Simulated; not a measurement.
## Molecular dynamics of Rb2HfF6

The input (input.yaml):

```yaml
crystal:
  lattice:
    - [-3.067, 5.3122, 4.815]
    - [6.134, 0.0, 4.815]
    - [6.134, 10.6244, 0.0]
  atoms:
    - { symbol: Rb, position: [0.52522715, 0.14871456, 0.0924683] }
    - { symbol: Rb, position: [0.96747044, 0.329953, 0.18211078] }
    - { symbol: Hf, position: [0.01355589, -0.03224867, -0.00057603] }
    - { symbol: F, position: [0.4876524, 0.75753794, 0.2024824] }
    - { symbol: F, position: [0.21002263, -0.0476817, 0.07666714] }
    - { symbol: F, position: [0.19447999, -0.02628863, 0.35063041] }
    - { symbol: F, position: [0.03169203, 0.70282578, 0.06085693] }
    - { symbol: F, position: [0.31249706, 0.45943678, 0.93951896] }
    - { symbol: F, position: [0.29089031, 0.43238013, 0.21934924] }
    - { symbol: Rb, position: [0.53725769, 0.11732957, 0.58923229] }
    - { symbol: Rb, position: [0.96146046, 0.26093825, 0.71238902] }
    - { symbol: Hf, position: [-0.01952706, -0.045987, 0.51880265] }
    - { symbol: F, position: [0.46270101, 0.72624686, 0.68299755] }
    - { symbol: F, position: [0.19518115, -0.01668696, 0.57191355] }
    - { symbol: F, position: [0.20881868, 0.04082931, 0.82270717] }
    - { symbol: F, position: [0.05845903, 0.68353082, 0.57629229] }
    - { symbol: F, position: [0.2848006, 0.46036268, 0.429905] }
    - { symbol: F, position: [0.29885681, 0.40685611, 0.7254861] }
    - { symbol: Rb, position: [0.04407687, 0.66879743, 0.32806675] }
    - { symbol: Rb, position: [0.47969757, 0.79964204, 0.43477795] }
    - { symbol: Hf, position: [0.49731714, 0.47853955, 0.26927152] }
    - { symbol: F, position: [0.93761954, 0.22134284, 0.44607152] }
    - { symbol: F, position: [0.70747355, 0.51673502, 0.3101468] }
    - { symbol: F, position: [0.70380381, 0.45098952, 0.61408801] }
    - { symbol: F, position: [0.54278322, 0.19795992, 0.3346406] }
    - { symbol: F, position: [0.81216461, 0.96923093, 0.15931776] }
    - { symbol: F, position: [0.77988132, 0.89565234, 0.47743241] }
    - { symbol: Rb, position: [0.05746794, 0.63512257, 0.82530212] }
    - { symbol: Rb, position: [0.47959897, 0.80301434, 0.92585645] }
    - { symbol: Hf, position: [0.48814115, 0.44730312, 0.77380013] }
    - { symbol: F, position: [0.95424502, 0.25644213, 0.93633847] }
    - { symbol: F, position: [0.67427616, 0.47025815, 0.85295229] }
    - { symbol: F, position: [0.68642645, 0.5480357, 0.07580347] }
    - { symbol: F, position: [0.51165003, 0.17655586, 0.83649284] }
    - { symbol: F, position: [0.79488318, 0.97333075, 0.68912348] }
    - { symbol: F, position: [0.83237702, 0.90218822, 0.94737737] }
basis:
  ecutwfc: 420.0
kpoints:
  mp_grid: { grid: [1, 1, 1] }
hamiltonian:
  xc: pbe
  dispersion: d3bj
scf:
  occupations: { method: fermi_dirac, width: 0.05 }
  lower_state_search: "off"
md:
  timestep: 2
  n_steps: 400
  ensemble: nvt_nose_hoover
  temperature: 650.0
  initial_velocities: maxwell_boltzmann
  seed: 30851
  nose_hoover: { tau: 200.0, chain_length: 3 }
```

Command:

```bash
$ dft run input.yaml --threads 2 --pin off --max-ram 5120MiB --backend cpu --events-out ev --progress --plain --runs-dir out
```

It goes on from the last frame of an earlier run, with new velocities.

Output, in part (step lines):

```
md step     0: t =     0.00 fs  T =   650.0 K  F+E_penalty+E_count = -108483.40160766 eV  E_kin = 2.940665 eV  conserved = -108480.46094269 eV  (8 SCF iters)
[... lines left out ...]
```

The steps, from the saved trajectory:

```
time (fs)  T (K)  potential energy less start (eV)  conserved less start (meV/atom)
        0    650                             0.000                             0.00
       26    656                            -0.028                             0.02
       52    683                            -0.154                             0.00
       78    547                             0.462                             0.03
      104    498                             0.695                             0.09
      130    636                             0.098                             0.05
      156    623                             0.189                             0.04
      182    618                             0.255                             0.04
      208    602                             0.381                             0.04
      234    658                             0.201                             0.06
      260    606                             0.526                             0.07
      286    572                             0.774                             0.05
      312    696                             0.339                             0.03
      338    754                             0.240                             0.09
      364    727                             0.543                             0.08
      390    761                             0.538                             0.05
      416    766                             0.652                             0.05
      442    694                             1.100                             0.11
      468    750                             0.944                             0.08
      494    765                             0.958                             0.10
      520    810                             0.810                             0.14
      546    841                             0.691                             0.11
      572    762                             1.030                             0.11
      598    678                             1.380                             0.12
      624    672                             1.367                             0.13
      650    783                             0.822                             0.09
      676    787                             0.731                             0.11
      702    719                             0.948                             0.07
      728    792                             0.534                             0.04
      754    787                             0.449                             0.08
      780    668                             0.876                             0.09
```

All steps were run. The conserved energy stayed within 0.16 meV per atom of its start (net change 0.015 meV per atom), so the integration is sound. The mean temperature of the second half is 16 % above the set value. A run of 0.8 ps of so small a system gives no equilibrium averages. Limits of this set-up: coarse k mesh.

Mean squared displacements from the first frame to the last, about the centre of mass: Rb 0.18 Å², Hf 0.05 Å², F 0.20 Å².

Last frame:

```xyz
36
Lattice="-3.0670 5.3122 4.8150 6.1340 0.0000 4.8150 6.1340 10.6244 0.0000" Properties=species:S:1:pos:R:3
Rb 0.182 4.005 3.337
Rb -0.307 7.222 6.091
Hf -0.342 0.014 -0.131
F 4.420 4.809 5.755
F -0.100 1.877 0.819
F 1.384 4.875 1.174
F 4.303 0.721 3.629
F 7.436 11.696 3.492
F 2.970 3.721 3.659
Rb 3.006 9.329 3.389
Rb 3.389 12.438 6.190
Hf 2.856 5.580 -0.088
F 7.355 9.746 5.694
F 2.577 7.394 0.874
F 4.478 10.007 1.129
F 7.556 5.698 3.326
F 4.682 6.509 3.590
F 5.990 9.232 3.195
Rb 5.826 3.676 3.103
Rb 5.850 6.929 5.967
Hf 3.078 5.603 4.482
F 1.091 10.205 6.069
F 3.117 7.371 5.588
F 4.644 9.719 5.626
F 1.602 6.326 3.449
F 4.102 6.186 8.329
F 6.331 9.075 8.867
Rb 9.126 8.853 3.210
Rb 9.018 12.340 6.146
Hf 6.039 10.675 4.538
F 4.376 15.044 5.548
F 6.006 12.364 5.708
F 1.848 4.905 6.005
F 4.597 11.693 3.543
F 7.475 11.689 8.485
F 8.944 13.928 8.688
```

Run time: 7.7 min on 2 threads of AMD EPYC 9R45 96-Core Processor (Zen 5) (shared host), peak memory 0.88 GiB.
